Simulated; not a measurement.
Program: an electronic-structure code.

Input:

```yaml
accuracy: low
crystal:
  lattice:
    - [-5.925, -3.581, 0.0]
    - [5.925, -3.581, 0.0]
    - [0.0, 0.0, 6.776]
  atoms:
    - { symbol: Ca, position: [0.25559005, 0.49441085, 0.10290612] }
    - { symbol: Ca, position: [0.99419622, 0.25620812, 0.61426847] }
    - { symbol: Ca, position: [0.01088812, 0.73911194, 0.4050165] }
    - { symbol: Ca, position: [0.74794724, 0.50787367, 0.8849885] }
    - { symbol: H, position: [0.19897517, 0.55102485, 0.42413362] }
    - { symbol: H, position: [0.05240034, 0.19075524, 0.92979345] }
    - { symbol: H, position: [0.94405184, 0.80594803, 0.07921509] }
    - { symbol: H, position: [0.796197, 0.44227269, 0.56795995] }
    - { symbol: H, position: [0.89051887, 0.85948116, 0.67872114] }
    - { symbol: H, position: [0.85100549, 0.38329728, 0.17515552] }
    - { symbol: H, position: [0.10732862, 0.14343306, 0.32322028] }
    - { symbol: Ca, position: [0.75395437, 0.99604585, 0.11727993] }
    - { symbol: Ca, position: [0.49379154, 0.75580381, 0.61426858] }
    - { symbol: Ca, position: [0.50194496, 0.24805487, 0.37648154] }
    - { symbol: Ca, position: [0.24212591, 0.00205249, 0.88498851] }
    - { symbol: H, position: [0.69671813, 0.05328175, 0.43387756] }
    - { symbol: H, position: [0.55924505, 0.69759986, 0.92979335] }
    - { symbol: H, position: [0.44472575, 0.30527417, 0.06381098] }
    - { symbol: H, position: [0.30772724, 0.95380306, 0.56796001] }
    - { symbol: H, position: [0.38480747, 0.36519236, 0.66850088] }
    - { symbol: H, position: [0.3667027, 0.89899466, 0.17515556] }
    - { symbol: H, position: [0.63744783, 0.11255197, 0.82820366] }
    - { symbol: H, position: [0.60656689, 0.6426714, 0.32322035] }
total_charge: -1
basis:
  ecutwfc: 500.0
kpoints:
  mp_grid: { grid: [2, 2, 2] }
hamiltonian:
  xc: r2scan
scf:
  occupations: { method: fermi_dirac, width: 0.05 }
  lower_state_search: "off"
  max_iter: 60
md:
  timestep: 0.5
  n_steps: 25
  ensemble: nve
  temperature: 1440.0
  initial_velocities: maxwell_boltzmann
  seed: 564516
  friction: 0.01
  temperature_schedule: [{ n_steps: 10, end_temperature: 100.0 }]
```

Launched with:

```bash
$ dft run input.yaml --threads 2 --pin off --max-ram 5120MiB --backend cpu --events-out ev --progress --plain --runs-dir out
```

Q: What happens when this is run?

A: The program refused the input.

```
Error: invalid value for `md.friction`: only applies to ensemble: nvt_langevin or npt_langevin — drop it or switch ensemble
```

The r2SCAN dynamics run behind this (23 atoms in its input) lasted 0.03 s of wall time on 2 threads of Intel Xeon Platinum 8488C (Sapphire Rapids). The host was shared with other jobs. The program was a development build.
